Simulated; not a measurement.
# Si7Ge: other elements on the same sites, part 3 of 3

The structure type of Si7Ge is kept and its elements are changed: Ge → C, Si → Sn. Wanted are volume, gap and formation energy of each.

DFT PBEsol, scalar-relativistic, plane waves, PAW. Earlier steps stand in the parts before.

### Step 8. The relaxation (Sn7C)

Contents of input.yaml:

```yaml
crystal:
  lattice:
    - [6.153913753, 0.0, 0.0]
    - [0.0, 6.153913753, 0.0]
    - [0.0, 0.0, 6.153913753]
  atoms:
    - { symbol: Sn, position: [0.2141406583, 0.2141406583, 0.2141406583] }
    - { symbol: Sn, position: [0.0, 0.5, 0.5] }
    - { symbol: Sn, position: [0.5, 0.5, 0.0] }
    - { symbol: Sn, position: [0.5, 0.0, 0.5] }
    - { symbol: Sn, position: [0.7858593417, 0.2141406583, 0.7858593417] }
    - { symbol: Sn, position: [0.7858593417, 0.7858593417, 0.2141406583] }
    - { symbol: Sn, position: [0.2141406583, 0.7858593417, 0.7858593417] }
    - { symbol: C, position: [0.0, 0.0, 0.0] }
basis:
  ecutwfc: 420
kpoints:
  mp_grid: { grid: [6, 6, 6] }
hamiltonian:
  xc: pbesol
scf:
  occupations: { method: gaussian, width: 0.1 }
output:
  forces: true
  stress: true
  eigenvalues: true
relax:
  adjacent_minimum: "off"
  f_tol: 0.01
  max_steps: 60
  cell: { stress_tol: 0.1 }
```

Command:

```
dft run input.yaml --threads 2 --pin off --max-ram 5120MiB --backend cpu --events-out ev --progress --plain --runs-dir out
```

Log:

```text
Warning: RAYON_NUM_THREADS=2 ignored (pool sized by the plan → 2); use --threads N
Engine: dft, x86_64-unknown-linux-gnu
Pseudopotentials: kind: paw
Pseudopotential: Sn, paw, valence charge 14, recommended cutoff 420 eV (normal), Sn.paw
Pseudopotential: C, paw, valence charge 4, recommended cutoff 420 eV (normal), C.paw
Functional definition: PBEsol
  exchange = pbesol_x
  correlation = pbesol_c
Crystal: 8 atoms, lattice volume = 233.053 Å³
Basis set: ecut = 420 eV, 4553 PW (Γ), exchange–correlation on 90×90×90 points (8 copies of the dense FFT grid, shifted against one another)
Bands: 62, of which v1, the nominal top of the filled ones, is band 51 counted from 1 (50 counted from 0)
Symmetry: 24 space group operations
Space group: P-43m (ITA 215), of the structure as read, at distance tolerance 6.2e-5 Å
k-points: 20 of 216 (time reversal used)
Non-local potential: Sn, projectors of the file, l = 0: 2, l = 1: 2, l = 2: 2, l = 3: 2
Non-local potential: C, projectors of the file, l = 0: 2, l = 1: 2, l = 2: 1
PAW form: soft (Blöchl's): semilocal exchange-correlation on the pseudo side does not see the compensation charge
PAW frozen core: Sn, regenerated for the run's functional, and the local potential with it (the file was generated under x = pbe(κ = 0.804, μ = 0.2195149727645171), c = pbe(β = 0.06672455060314922))
PAW frozen core: C, regenerated for the run's functional, and the local potential with it (the file was generated under x = pbe(κ = 0.804, μ = 0.2195149727645171), c = pbe(β = 0.06672455060314922))
PAW one-centre angular grid: Sn, 590 points (default); XC on 64 Gauss nodes
PAW one-centre angular grid: C, 110 points (default); XC on 64 Gauss nodes
Initial density: superposition of atomic densities (neutral atoms: chi_scale 0, normalization atom), corrected by the library's trained network
Initial wavefunctions: pseudopotential atomic-orbital guess
Functional: x = pbesol(κ = 0.804, μ = 0.12345679012345678), c = pbesol(β = 0.046)
SCF iter   1: F=—  HF=-41891.858745 eV  |F-HF|=—  |Δ(HF+E_count)|=         —  Δρ=9.25e-3  dr2=4.74e-1  ethr=1.77e-3  ⟨swp⟩=7.1  Hψ=4961  notcnv=0  defer=6
preconditioner: auto → LDOS  [metal: Δε(μ)=0.071 eV  Ē_g=18.888 eV  σ=0.100 eV  W_gap=0.38  n_scr=56 (ndim 8)  ℏωp=24.6 eV  f_vac=0.032  D(μ)=2.02/eV (n_scr^D=6)  β→1.0]
SCF iter   2: F=—  HF=-41891.831192 eV  |F-HF|=—  |Δ(HF+E_count)|=   2.76e-2  Δρ=7.99e-3  dr2=3.22e-1  ethr=4.65e-4  ⟨swp⟩=3.0  Hψ=2017  notcnv=0  defer=77
SCF iter   3: F=—  HF=-41891.775875 eV  |F-HF|=—  |Δ(HF+E_count)|=   5.53e-2  Δρ=2.42e-4  dr2=1.66e-4  ethr=3.16e-4  ⟨swp⟩=2.0  Hψ=1612  notcnv=0  defer=77
SCF iter   4: F=—  HF=-41891.776045 eV  |F-HF|=—  |Δ(HF+E_count)|=   1.71e-4  Δρ=1.01e-4  dr2=2.27e-5  ethr=1.63e-7  ⟨swp⟩=2.8  Hψ=2279  notcnv=0  defer=75
SCF iter   5: F=—  HF=-41891.776021 eV  |F-HF|=—  |Δ(HF+E_count)|=   2.48e-5  Δρ=2.17e-5  dr2=1.58e-6  ethr=2.23e-8  ⟨swp⟩=2.0  Hψ=2251  notcnv=0  defer=73
SCF iter   6: F=-41891.776021 eV  HF=-41891.776021 eV  |F-HF|=2.15e-8  |Δ(HF+E_count)|=   6.00e-7  Δρ=4.80e-6  dr2=9.20e-8  ethr=9.80e-11  ⟨swp⟩=10.3  Hψ=6813  notcnv=0
SCF 1 converged in 6 iterations: F = -41891.776021 eV  dr2 = 9.20e-8
relax step   1: F+E_penalty+E_count = -41891.77602113 eV  Δ(F+E_penalty+E_count) = +0.000e0 eV  max|allowed force component| = 1.777e-2 eV/Å  Δτ_max = 0.0000 Å  P = +0.318 GPa  Ω = 233.053 Å³  (6 SCF iters, dr2 threshold 1.00e-7 eV, accepted)
Crystal: 8 atoms, lattice volume = 235.353 Å³
Basis set: ecut = 420 eV, 4625 PW (Γ), exchange–correlation on 90×90×90 points (8 copies of the dense FFT grid, shifted against one another)
Initial density: handed on by an earlier stage of this run
Initial wavefunctions: those handed on with the density
iter 1 solved again at ethr=1.13e-6 eV; its pass at ethr=3.10e-3 eV (dr2=1.16e-3 eV) is discarded
SCF iter   1: F=—  HF=-41891.776537 eV  |F-HF|=—  |Δ(HF+E_count)|=         —  Δρ=6.49e-4  dr2=1.51e-3  ethr=1.13e-6  ⟨swp⟩=3.0  Hψ=5985  notcnv=0
preconditioner: auto → LDOS  [metal: Δε(μ)=0.035 eV  Ē_g=18.882 eV  σ=0.100 eV  W_gap=0.19  n_scr=56 (ndim 8)  ℏωp=24.4 eV  f_vac=0.037  D(μ)=2.75/eV (n_scr^D=18)  β→1.0]
SCF iter   2: F=—  HF=-41891.776338 eV  |F-HF|=—  |Δ(HF+E_count)|=   1.99e-4  Δρ=3.40e-4  dr2=3.54e-4  ethr=1.13e-6  ⟨swp⟩=3.1  Hψ=2483  notcnv=0
SCF iter   3: F=—  HF=-41891.776255 eV  |F-HF|=—  |Δ(HF+E_count)|=   8.31e-5  Δρ=6.18e-5  dr2=1.35e-5  ethr=3.47e-7  ⟨swp⟩=2.0  Hψ=2197  notcnv=0
SCF iter   4: F=—  HF=-41891.776205 eV  |F-HF|=—  |Δ(HF+E_count)|=   5.02e-5  Δρ=1.77e-5  dr2=1.12e-6  ethr=1.33e-8  ⟨swp⟩=2.0  Hψ=2263  notcnv=0
SCF iter   5: F=-41891.776205 eV  HF=-41891.776205 eV  |F-HF|=6.42e-9  |Δ(HF+E_count)|=   1.28e-7  Δρ=3.23e-6  dr2=3.46e-8  ethr=2.48e-10  ⟨swp⟩=7.4  Hψ=5248  notcnv=0
SCF 2 converged in 5 iterations: F = -41891.776205 eV  dr2 = 3.46e-8
relax step   2: F+E_penalty+E_count = -41891.77620452 eV  Δ(F+E_penalty+E_count) = -1.834e-4 eV  max|allowed force component| = 8.193e-3 eV/Å  Δτ_max = 0.0011 Å  P = -0.195 GPa  Ω = 235.353 Å³  energy of the carried Pulay correction = -7.637e-4 eV  (5 SCF iters, dr2 threshold 2.53e-7 eV, accepted)
Crystal: 8 atoms, lattice volume = 234.464 Å³
iter 1 solved again at ethr=1.63e-7 eV; its pass at ethr=3.10e-3 eV (dr2=1.66e-4 eV) is discarded
SCF iter   1: F=—  HF=-41891.777143 eV  |F-HF|=—  |Δ(HF+E_count)|=         —  Δρ=1.78e-4  dr2=9.88e-5  ethr=1.63e-7  ⟨swp⟩=3.0  Hψ=5832  notcnv=0
preconditioner: auto → LDOS  [metal: Δε(μ)=0.039 eV  Ē_g=18.893 eV  σ=0.100 eV  W_gap=0.21  n_scr=56 (ndim 8)  ℏωp=24.5 eV  f_vac=0.033  D(μ)=2.73/eV (n_scr^D=18)  β→1.0]
SCF iter   2: F=—  HF=-41891.777139 eV  |F-HF|=—  |Δ(HF+E_count)|=   3.89e-6  Δρ=8.76e-5  dr2=2.29e-5  ethr=9.69e-8  ⟨swp⟩=2.0  Hψ=2263  notcnv=0
SCF iter   3: F=—  HF=-41891.777096 eV  |F-HF|=—  |Δ(HF+E_count)|=   4.23e-5  Δρ=2.91e-5  dr2=2.86e-6  ethr=2.24e-8  ⟨swp⟩=2.0  Hψ=2262  notcnv=0
SCF iter   4: F=—  HF=-41891.777095 eV  |F-HF|=—  |Δ(HF+E_count)|=   9.79e-7  Δρ=5.68e-6  dr2=1.27e-7  ethr=2.81e-9  ⟨swp⟩=2.0  Hψ=2262  notcnv=0
SCF iter   5: F=-41891.777095 eV  HF=-41891.777095 eV  |F-HF|=3.27e-10  |Δ(HF+E_count)|=   1.10e-8  Δρ=1.09e-6  dr2=4.31e-9  ethr=9.27e-11  ⟨swp⟩=7.2  Hψ=4897  notcnv=0
SCF 3 converged in 5 iterations: F = -41891.777095 eV  dr2 = 4.31e-9
relax step   3: F+E_penalty+E_count = -41891.77709547 eV  Δ(F+E_penalty+E_count) = -8.910e-4 eV  max|allowed force component| = 1.051e-3 eV/Å  Δτ_max = 0.0015 Å  P = -0.003 GPa  Ω = 234.464 Å³  energy of the carried Pulay correction = -4.692e-4 eV  (5 SCF iters, dr2 threshold 9.46e-8 eV, accepted)
Initial wavefunctions: pseudopotential atomic-orbital guess (no wavefunctions were taken with the density)
iter 1 solved again at ethr=9.15e-8 eV; its pass at ethr=3.10e-3 eV (dr2=9.33e-5 eV) is discarded
SCF iter   1: F=—  HF=-41891.777639 eV  |F-HF|=—  |Δ(HF+E_count)|=         —  Δρ=9.59e-6  dr2=5.97e-8  ethr=9.15e-8  ⟨swp⟩=4.2  Hψ=8353  notcnv=0
preconditioner: auto → LDOS  [metal: Δε(μ)=0.039 eV  Ē_g=18.894 eV  σ=0.100 eV  W_gap=0.21  n_scr=56 (ndim 8)  ℏωp=24.5 eV  f_vac=0.034  D(μ)=2.73/eV (n_scr^D=18)  β→1.0]
SCF iter   2: F=—  HF=-41891.777608 eV  |F-HF|=—  |Δ(HF+E_count)|=   3.07e-5  Δρ=3.20e-6  dr2=2.41e-8  ethr=5.85e-11  ⟨swp⟩=3.3  Hψ=2847  notcnv=0
SCF iter   3: F=—  HF=-41891.777608 eV  |F-HF|=—  |Δ(HF+E_count)|=   8.97e-9  Δρ=6.00e-7  dr2=4.67e-10  ethr=2.36e-11  ⟨swp⟩=2.0  Hψ=2263  notcnv=0
SCF iter   4: F=-41891.777608 eV  HF=-41891.777608 eV  |F-HF|=1.46e-11  |Δ(HF+E_count)|=  6.55e-11  Δρ=1.17e-7  dr2=4.02e-11  ethr=1.00e-12  ⟨swp⟩=8.1  Hψ=4995  notcnv=0
SCF 4 converged in 4 iterations: F = -41891.777608 eV  dr2 = 4.02e-11
relax step   4: F+E_penalty+E_count = -41891.77760828 eV  Δ(F+E_penalty+E_count) = -5.128e-4 eV  max|allowed force component| = 1.013e-3 eV/Å  Δτ_max = 0.0000 Å  P = -0.002 GPa  Ω = 234.464 Å³  stress off target by 1.82e-3 GPa  SCF on the basis re-selected at this cell (its energy is not comparable with the rows above)  (4 SCF iters)
basis re-selected at this cell: Δ(F+E_penalty+E_count) = -5.128e-4 eV, ΔP = +0.001 GPa vs the last step (what re-selecting the basis moved, of the pressure what is left beyond the Pulay correction that the steps carried, after the strain that the cell walked since its last selection, with what the two solves' SCF thresholds leave and, on support functions, any second-order correction that the steps lacked; it is no measure of the basis error at this ecutwfc). This SCF's stress stands 1.82e-3 GPa from its target on what of the cell is left free (relax.cell.stress_tol is 1.00e-1 GPa) and its largest allowed force component is 1.01e-3 eV/Å (relax.f_tol is 1.00e-2 eV/Å): within both
SCF converged after 4 iterations
Free energy (F): -41891.777608 eV
Harris-Foulkes:  -41891.777608 eV  (|F-HF|=1.46e-11)
Internal energy: -41891.763982 eV  (E = F + TS)
E sigma→0 (E₀):  -41891.770795 eV
Entropy (-TS):   -0.013627 eV (-1.703 meV/atom)
Fermi energy:    8.277127 eV
--- Per-component energies (eV) ---
  E_band       = -808.229043
  E_kinetic    = 1396.017736
  E_local      = -7659.094174  (includes V_loc(G=0)·N_el)
  E_nonlocal   = -184.041853
  E_hartree    = 4438.310127
  E_xc         = -2697.299909
  E_vxc        = -732.112141  (∫ρ·V_xc dr)
  E_paw        = -28560.539697  (= ΣΔE_a)
  E_vpaw       = -2505.618430  (= ΣTr[D̂ρ^β])
  E_aug_tail   = 0.000003  (compensation charges beyond the density's cutoff)
  E_ewald      = -8627.131194
  E_core_change = 2.014979  (= ΣΔE_core)
  E_smearing   = -0.013627  (= −TS)
  E_closure    = 0.000000  (closes the sum)
  Σ components = -41891.777608   (vs F -41891.777608, Δ=0.00e0)
--- Forces (eV/Å), atoms counted from 1 ---
  atom   1  Sn     0.00101314     0.00101314     0.00101314
  atom   2  Sn    -0.00000000    -0.00000000    -0.00000000
  atom   3  Sn    -0.00000000    -0.00000000    -0.00000000
  atom   4  Sn    -0.00000000    -0.00000000    -0.00000000
  atom   5  Sn    -0.00101314     0.00101314    -0.00101314
  atom   6  Sn    -0.00101314    -0.00101314     0.00101314
  atom   7  Sn     0.00101314    -0.00101314    -0.00101314
  atom   8  C      0.00000000     0.00000000     0.00000000
  max |Σ_I F_I| component: 4.25e-17 eV/Å
--- Stress (GPa, compression-positive) ---
       -0.001824      -0.000000      -0.000000
       -0.000000      -0.001824      -0.000000
       -0.000000      -0.000000      -0.001824
  P = ⅓ Tr σ = -0.0018 GPa (-0.018 kbar)
--- Band table (eV; the first three rows and the last of 20) ---
  k-point 0: bands = ["-13.3501", "-13.3501", "-13.3501", "-13.2976", "-13.2976", "-13.2976", "-13.2840", "-13.2598", "-13.2598", "-13.2031", "-13.2031", "-13.2031", "-13.1720", "-13.1720", "-13.1512", "-13.1512", "-13.1512", "-13.1347", "-13.1347", "-13.1347", "-12.9674", "-12.9674", "-12.9603", "-12.9603", "-12.9603", "-12.9476", "-12.9200", "-12.8721", "-12.8721", "-12.8323", "-12.8323", "-12.8323", "-12.8107", "-12.8107", "-12.8107", "-3.6319", "-0.9758", "0.7362", "0.7362", "0.7362", "0.9988", "0.9988", "5.1101", "5.1101", "5.1101", "6.0499", "6.0499", "6.0499", "7.0857", "8.5804", "8.5804", "8.5986", "8.5986", "8.5986", "9.0967", "9.0967", "9.0967", "10.3360", "11.1307", "11.1307", "11.1307", "13.3697"]
  k-point 1: bands = ["-13.3499", "-13.3499", "-13.3495", "-13.3060", "-13.3027", "-13.3027", "-13.2780", "-13.2603", "-13.2503", "-13.2032", "-13.1947", "-13.1947", "-13.1769", "-13.1699", "-13.1592", "-13.1499", "-13.1499", "-13.1392", "-13.1361", "-13.1361", "-12.9662", "-12.9648", "-12.9641", "-12.9641", "-12.9487", "-12.9426", "-12.9193", "-12.8768", "-12.8764", "-12.8342", "-12.8342", "-12.8340", "-12.8128", "-12.8085", "-12.8085", "-3.5811", "-1.0923", "0.1981", "0.7599", "0.7599", "1.0326", "1.8137", "4.9243", "5.0117", "5.0117", "5.6929", "6.0299", "6.0299", "6.7244", "8.3139", "8.3139", "8.6750", "8.8250", "9.1459", "9.2216", "9.4608", "9.4608", "10.5699", "11.1121", "11.5611", "11.5611", "13.5276"]
  k-point 2: bands = ["-13.3492", "-13.3492", "-13.3485", "-13.3178", "-13.3119", "-13.3119", "-13.2644", "-13.2572", "-13.2329", "-13.2091", "-13.1886", "-13.1768", "-13.1768", "-13.1757", "-13.1726", "-13.1484", "-13.1484", "-13.1405", "-13.1400", "-13.1400", "-12.9718", "-12.9718", "-12.9619", "-12.9542", "-12.9309", "-12.9276", "-12.9219", "-12.8898", "-12.8855", "-12.8376", "-12.8376", "-12.8376", "-12.8174", "-12.8046", "-12.8046", "-3.4639", "-1.3800", "-0.0824", "0.8093", "0.8093", "1.1044", "2.8569", "4.5257", "4.7817", "4.7817", "5.1807", "5.9360", "6.1398", "6.1398", "7.7444", "7.7444", "8.8881", "9.2086", "9.5518", "10.3606", "10.3606", "10.3891", "10.6054", "11.6132", "12.3988", "12.3988", "12.9135"]
  k-point 19: bands = ["-13.3692", "-13.3692", "-13.3009", "-13.3009", "-13.3009", "-13.2731", "-13.2628", "-13.2628", "-13.2628", "-13.2034", "-13.2034", "-13.2034", "-13.1963", "-13.1963", "-13.1963", "-13.1374", "-13.1374", "-13.1333", "-13.1333", "-13.1333", "-12.9526", "-12.9506", "-12.9506", "-12.9506", "-12.9115", "-12.9115", "-12.9115", "-12.9050", "-12.9050", "-12.9050", "-12.8274", "-12.8274", "-12.8274", "-12.8022", "-12.8022", "-3.1643", "-0.6137", "-0.6137", "-0.6137", "1.5622", "1.5622", "1.5622", "2.1456", "6.0392", "6.0392", "6.0392", "7.0150", "7.5883", "7.5883", "7.5883", "8.1386", "8.1386", "8.7338", "8.7338", "8.7338", "11.1070", "11.1070", "12.1049", "12.1049", "12.1049", "12.2527", "12.2527"]
--- Relaxed structure (3 steps of the walk, 3 accepted, 1 SCFs on fresh bases) ---
  F+E_penalty+E_count = -41891.77760828 eV   max|allowed force component| = 1.013e-3 eV/Å   (the final SCF, on the basis selected at the relaxed cell)
  cell:  # Å, volume = 234.4637 Å³
    - [6.166307652768187, 2.8888949165808538e-34, -2.4395112628904986e-33]
    - [3.2098832406453945e-35, 6.166307652768187, -4.622231866529366e-33]
    - [-2.4395112628904986e-33, -4.365441207277734e-33, 6.166307652768187]
  atoms:
    - { symbol: Sn, position: [0.21437694618677933, 0.21437694618677933, 0.21437694618677933] }
    - { symbol: Sn, position: [8.809045885286149e-21, 0.5, 0.5] }
    - { symbol: Sn, position: [0.5, 0.5, -3.863102198895887e-35] }
    - { symbol: Sn, position: [0.5, 4.4045229426433575e-21, 0.5] }
    - { symbol: Sn, position: [0.7856230538132207, 0.21437694618677933, 0.7856230538132207] }
    - { symbol: Sn, position: [0.7856230538132207, 0.7856230538132207, 0.21437694618677933] }
    - { symbol: Sn, position: [0.21437694618677933, 0.7856230538132207, 0.7856230538132207] }
    - { symbol: C, position: [8.80904588528732e-21, 4.404522942643404e-21, -1.8093010298626308e-35] }
```

Run time: 30 s. Hardware: 2 threads of Intel Xeon 6975P-C (Granite Rapids), shared host; peak memory 0.67 GiB.

The steps of the relaxation:

| step | energy from step 1 (eV/cell) | largest force component (eV/Å) | pressure (GPa) | volume (Å³) |
| --- | --- | --- | --- | --- |
| 1 | 0.0000 | 0.0178 | 0.32 | 233.05 |
| 2 | -0.0002 | 0.0082 | -0.19 | 235.35 |
| 3 | -0.0011 | 0.0011 | 0.00 | 234.46 |
| 4 | -0.0016 | 0.0010 | 0.00 | 234.46 |

Step 1 is the start. Step 4 repeats the geometry before it on a plane-wave basis chosen anew for that cell, so its energy need not be comparable with the rows above.

|  | before | after | change |
| --- | --- | --- | --- |
| a (Å) | 6.154 | 6.166 | +0.2 % |
| b (Å) | 6.154 | 6.166 | +0.2 % |
| c (Å) | 6.154 | 6.166 | +0.2 % |
| volume (Å³/atom) | 29.13 | 29.31 | +0.6 % |
| shortest distance (Å) | 2.283 | 2.290 | +0.3 % |
| space group (0.01 Å) | P-43m | P-43m | same |

The run keeps the 24 symmetry operations of the start, so it could not have lowered the symmetry.

### Step 9. Side by side

```tsv
swap	formula	volume (Å³/atom)	a (Å)	b (Å)	c (Å)	gap (eV)	space group	ΔH_f (eV/atom)
none	Si7Ge	20.34	5.459	5.459	5.459	0.28 d	P-43m (215)	0.004
Ge → C, Si → Sn	Sn7C	29.31	6.166	6.166	6.166	metal	P-43m (215)	0.424
```

Lengths are those of the computed cell. Gaps are Kohn-Sham gaps over the whole zone (d direct, i indirect). ΔH_f is taken against the elements in their standard states, computed with the same functional; temperature and zero-point motion are left out.

### Step 10. Results

What follows sums up all 3 parts.

| quantity | value |
| --- | --- |
| relaxed cell | a = 5.459 Å, b = 5.459 Å, c = 5.459 Å, α = 90.00°, β = 90.00°, γ = 90.00° |
| space group (0.01 Å) | P-43m (No. 215) |
| volume | 20.34 Å³/atom |
| formation energy (elements from runs with the same settings, not shown) | +0.00 eV/atom |
| Ge → C, Si → Sn (Sn7C) | 29.31 Å³/atom, gap none (metal), ΔH_f +0.42 eV/atom |

Relaxation left the volume within 0.5 % of the start. The volume per atom moves by +44.1 % with Ge → C, Si → Sn. The start has a gap, but Sn7C comes out metallic. Si7Ge has the lowest formation energy in this structure (0.00 eV/atom). Sn7C lies above the elements, so it would not form from them in this structure.
